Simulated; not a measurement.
**Cs2NaYBr6: a trial structure relaxed**

Where does Cs2NaYBr6 go from the start given, structure reported for this formula (Fm-3m, No. 225)?

Method: DFT PBE, scalar-relativistic, plane waves, PAW.

**1. The system as given**

Symmetry: Fm-3m, No. 225, cubic system. The conventional cell has a = 11.305 Å, b = 11.305 Å, c = 11.305 Å, α = 90.00°, β = 90.00°, γ = 90.00°. Cs (site symmetry -43m) is surrounded by 12 Br at 4.00 Å. Around Na (site symmetry m-3m) lie 6 Br at 2.89 Å. Y (site symmetry m-3m) is surrounded by 6 Br at 2.77 Å. Br (site symmetry 4mm) has 1 Y at 2.77 Å and 1 Na at 2.89 Å and 4 Cs at 4.00 Å in its first shell of neighbours.

As a file:

```
Cs Na Y Br
1.0
     0.00000    5.65235    5.65235
     5.65235    0.00000    5.65235
     5.65235    5.65235    0.00000
Cs Na Y Br
2 1 1 6
Direct
  0.25000 0.25000 0.25000
  0.75000 0.75000 0.75000
  0.50000 0.50000 0.50000
  0.00000 0.00000 0.00000
  0.75540 0.24460 0.24460
  0.24460 0.75540 0.24460
  0.24460 0.75540 0.75540
  0.75540 0.24460 0.75540
  0.24460 0.24460 0.75540
  0.75540 0.75540 0.24460
```

**2. Quick check of gap, pressure and forces**

Input file input.yaml:

```yaml
crystal:
  lattice:
    - [0.0, 5.65235, 5.65235]
    - [5.65235, 0.0, 5.65235]
    - [5.65235, 5.65235, 0.0]
  atoms:
    - { symbol: Cs, position: [0.25, 0.25, 0.25] }
    - { symbol: Cs, position: [0.75, 0.75, 0.75] }
    - { symbol: Na, position: [0.5, 0.5, 0.5] }
    - { symbol: "Y", position: [0.0, 0.0, 0.0] }
    - { symbol: Br, position: [0.7554, 0.2446, 0.2446] }
    - { symbol: Br, position: [0.2446, 0.7554, 0.2446] }
    - { symbol: Br, position: [0.2446, 0.7554, 0.7554] }
    - { symbol: Br, position: [0.7554, 0.2446, 0.7554] }
    - { symbol: Br, position: [0.2446, 0.2446, 0.7554] }
    - { symbol: Br, position: [0.7554, 0.7554, 0.2446] }
basis:
  ecutwfc: 420
kpoints:
  mp_grid: { grid: [4, 4, 4] }
hamiltonian:
  xc: pbe
scf:
  occupations: { method: gaussian, width: 0.1 }
  lower_state_search: "off"
output:
  forces: true
  stress: true
  eigenvalues: true
```

Launch:

```bash
dft run input.yaml --threads 1 --pin off --max-ram 2560MiB --backend cpu --events-out ev --progress --plain --runs-dir out
```

Standard output:

```text
Warning: RAYON_NUM_THREADS=1 ignored (pool sized by the plan → 1); use --threads N
Engine: dft, aarch64-unknown-linux-gnu
Pseudopotentials: kind: paw
Pseudopotential: Cs, paw, valence charge 9, recommended cutoff 420 eV (normal), Cs.paw
Pseudopotential: Na, paw, valence charge 9, recommended cutoff 420 eV (normal), Na.paw
Pseudopotential: Y, paw, valence charge 11, recommended cutoff 420 eV (normal), Y.paw
Pseudopotential: Br, paw, valence charge 7, recommended cutoff 420 eV (normal), Br.paw
Functional definition: PBE
  parameter kappa = 0.804
  parameter beta = 0.06672455060314922
  exchange = pbe_x(kappa = kappa, mu = beta*pi^2/3)
  correlation = pbe_c(beta = beta)
Crystal: 10 atoms, lattice volume = 361.175 Å³
Basis set: ecut = 420 eV, 7119 PW (Γ), exchange–correlation on 108×108×108 points (8 copies of the dense FFT grid, shifted against one another)
Bands: 50, of which v1, the nominal top of the filled ones, is band 40 counted from 1 (39 counted from 0)
Symmetry: 48 space group operations
Space group: Fm-3m (ITA 225), of the structure as read, at distance tolerance 7.1e-5 Å
k-points: 8 of 64
Non-local potential: Cs, projectors of the file, l = 0: 3, l = 1: 2, l = 2: 2, l = 3: 2
Non-local potential: Na, projectors of the file, l = 0: 3, l = 1: 2, l = 2: 1
Non-local potential: Y, projectors of the file, l = 0: 3, l = 1: 2, l = 2: 2, l = 3: 1
Non-local potential: Br, projectors of the file, l = 0: 2, l = 1: 2, l = 2: 2
PAW form: soft (Blöchl's): semilocal exchange-correlation on the pseudo side does not see the compensation charge
PAW one-centre angular grid: Cs, 194 points (default); XC on 64 Gauss nodes
PAW one-centre angular grid: Na, 110 points (default); XC on 64 Gauss nodes
PAW one-centre angular grid: Y, 590 points (default); XC on 64 Gauss nodes
PAW one-centre angular grid: Br, 110 points (default); XC on 64 Gauss nodes
Initial density: superposition of atomic densities (neutral atoms: chi_scale 0, normalization atom), corrected by the library's trained network
Initial wavefunctions: pseudopotential atomic-orbital guess
Functional: x = pbe(κ = 0.804, μ = 0.2195149727645171), c = pbe(β = 0.06672455060314922)
SCF iter   1: F=—  HF=-33394.265970 eV  |F-HF|=—  |Δ(HF+E_count)|=         —  Δρ=2.75e-4  dr2=2.01e-4  ethr=1.77e-3  ⟨swp⟩=12.2  Hψ=2210  notcnv=0
preconditioner: auto → Resta (q_TF=auto, 2.122 Å⁻¹)  ε∞=3.1  [insulator: Δε(μ)=4.249 eV  Ē_g=10.379 eV  σ=0.100 eV  W_gap=1.00  n_scr=58 (ndim 8)  ℏωp=15.1 eV  f_vac=0.028  D(μ)=0.00/eV (n_scr^D=0)  ε∞_Penn≈3.1]
SCF iter   2: F=—  HF=-33394.269659 eV  |F-HF|=—  |Δ(HF+E_count)|=   3.69e-3  Δρ=2.09e-4  dr2=3.13e-4  ethr=2.52e-7  ⟨swp⟩=3.5  Hψ=1016  notcnv=0
SCF iter   3: F=—  HF=-33394.269696 eV  |F-HF|=—  |Δ(HF+E_count)|=   3.65e-5  Δρ=1.35e-4  dr2=9.91e-5  ethr=2.52e-7  ⟨swp⟩=2.1  Hψ=429  notcnv=0
SCF iter   4: F=—  HF=-33394.269757 eV  |F-HF|=—  |Δ(HF+E_count)|=   6.16e-5  Δρ=3.71e-5  dr2=8.43e-6  ethr=1.24e-7  ⟨swp⟩=2.0  Hψ=595  notcnv=0
automatic band count: iteration 4 solves 49 bands in place of 50: the levels show a gap, and the empty bands left out lie too high to hold charge; the band table lists the bands solved (type scf.n_extra_bands for more)
SCF iter   5: F=—  HF=-33394.269758 eV  |F-HF|=—  |Δ(HF+E_count)|=   8.39e-7  Δρ=1.76e-5  dr2=2.40e-6  ethr=1.05e-8  ⟨swp⟩=2.1  Hψ=448  notcnv=0
SCF iter   6: F=—  HF=-33394.269758 eV  |F-HF|=—  |Δ(HF+E_count)|=   4.00e-7  Δρ=7.85e-6  dr2=4.62e-7  ethr=3.00e-9  ⟨swp⟩=2.0  Hψ=414  notcnv=0
SCF iter   7: F=-33394.269758 eV  HF=-33394.269758 eV  |F-HF|=5.44e-8  |Δ(HF+E_count)|=   1.01e-7  Δρ=2.93e-6  dr2=7.01e-8  ethr=1.25e-10  ⟨swp⟩=11.2  Hψ=1987  notcnv=0
SCF 1 converged in 7 iterations: F = -33394.269758 eV  dr2 = 7.01e-8
SCF converged after 7 iterations
Free energy (F): -33394.269758 eV
Harris-Foulkes:  -33394.269758 eV  (|F-HF|=5.44e-8)
Internal energy: -33394.269758 eV  (E = F + TS)
E sigma→0 (E₀):  -33394.269758 eV
Fermi energy:    4.454508 eV
--- Per-component energies (eV) ---
  E_band       = -605.543078
  E_kinetic    = 1514.668372
  E_local      = -4306.153602  (includes V_loc(G=0)·N_el)
  E_nonlocal   = 646.881999
  E_hartree    = 1435.944879
  E_xc         = -2152.620416
  E_vxc        = -1129.217225  (∫ρ·V_xc dr)
  E_paw        = -26701.321632  (= ΣΔE_a)
  E_vpaw       = -203.610842  (= ΣTr[D̂ρ^β])
  E_aug_tail   = -0.000023  (compensation charges beyond the density's cutoff)
  E_ewald      = -3831.669334
  E_smearing   = -0.000000  (= −TS)
  E_closure    = -0.000000  (closes the sum)
  Σ components = -33394.269758   (vs F -33394.269758, Δ=0.00e0)
--- Forces (eV/Å), atoms counted from 1 ---
  atom   1  Cs     0.00000000    -0.00000000     0.00000000
  atom   2  Cs     0.00000000    -0.00000000     0.00000000
  atom   3  Na     0.00000000    -0.00000000     0.00000000
  atom   4  Y     -0.00000000     0.00000000    -0.00000000
  atom   5  Br     0.09312544     0.00000000    -0.00000000
  atom   6  Br     0.00000000     0.09312544     0.00000000
  atom   7  Br    -0.09312544     0.00000000    -0.00000000
  atom   8  Br     0.00000000    -0.09312544    -0.00000000
  atom   9  Br     0.00000000    -0.00000000     0.09312544
  atom  10  Br     0.00000000    -0.00000000    -0.09312544
  max |Σ_I F_I| component: 6.48e-17 eV/Å
--- Stress (GPa, compression-positive) ---
        0.998654       0.000000       0.000000
       -0.000000       0.998654      -0.000000
        0.000000      -0.000000       0.998654
  P = ⅓ Tr σ = 0.9987 GPa (9.987 kbar)
--- Band table (eV; the first three rows and the last of 8) ---
  k-point 0: bands = ["-47.6107", "-38.8711", "-19.5336", "-19.5336", "-19.5336", "-18.9108", "-18.9108", "-18.9108", "-17.3219", "-17.3163", "-10.7818", "-10.4351", "-10.4351", "-10.4117", "-10.4117", "-10.4117", "-4.2137", "-4.2137", "-4.2137", "-4.1493", "-4.1493", "-4.1493", "-0.6427", "0.5725", "0.5725", "0.5725", "0.6930", "0.6930", "0.6930", "0.8048", "0.8048", "1.7234", "1.7234", "1.7234", "2.0804", "2.0804", "2.0804", "2.3275", "2.3275", "2.3275", "6.5814", "6.5814", "6.5814", "6.8790", "8.0179", "8.0179", "8.3696", "8.3696", "8.3696"]
  k-point 1: bands = ["-47.6107", "-38.8711", "-19.5336", "-19.5336", "-19.5336", "-18.9109", "-18.9108", "-18.9108", "-17.3209", "-17.3170", "-10.7447", "-10.4619", "-10.4619", "-10.4605", "-10.3857", "-10.3857", "-4.1954", "-4.1954", "-4.1713", "-4.1496", "-4.1496", "-4.1278", "-0.4566", "0.4104", "0.5028", "0.5028", "0.6730", "0.7714", "0.7714", "0.9417", "0.9417", "1.5629", "1.5629", "1.6549", "1.7984", "2.0373", "2.0373", "2.1711", "2.1711", "2.2343", "6.6606", "6.7226", "6.7226", "7.4710", "8.3929", "8.3929", "8.5192", "8.5489", "8.5489"]
  k-point 2: bands = ["-47.6107", "-38.8711", "-19.5336", "-19.5336", "-19.5336", "-18.9110", "-18.9108", "-18.9108", "-17.3188", "-17.3187", "-10.6875", "-10.5292", "-10.4768", "-10.4768", "-10.3716", "-10.3716", "-4.1651", "-4.1651", "-4.1618", "-4.1618", "-4.1179", "-4.1160", "-0.1717", "0.1922", "0.4625", "0.4625", "0.7496", "0.9211", "0.9211", "1.0238", "1.0238", "1.1278", "1.3761", "1.3761", "1.9420", "1.9875", "1.9875", "2.0151", "2.0151", "2.0727", "6.7240", "6.8408", "6.8408", "8.3677", "8.4188", "8.6176", "8.6176", "8.9913", "8.9913"]
  k-point 7: bands = ["-47.6107", "-38.8711", "-19.5336", "-19.5336", "-19.5336", "-18.9109", "-18.9109", "-18.9109", "-17.3187", "-17.3187", "-10.6656", "-10.5742", "-10.4589", "-10.4175", "-10.4175", "-10.3876", "-4.1465", "-4.1465", "-4.1443", "-4.1414", "-4.1217", "-4.1196", "-0.0011", "0.0047", "0.6080", "0.6307", "0.6307", "0.8270", "0.8270", "0.9620", "1.0741", "1.4418", "1.4418", "1.6197", "1.6308", "1.6673", "1.6673", "1.7690", "2.0739", "2.0739", "6.8621", "6.8621", "7.1100", "7.8093", "8.6757", "9.2150", "9.2150", "9.2640", "9.5233"]
```

Run time: 11 s. Hardware: 1 thread of Arm Neoverse V2, shared host; peak memory 0.58 GiB.

Read-out: pressure 1.0 GPa, largest force 0.09 eV/Å, gap on this mesh 4.25 eV.

[end of part 1 of 2]
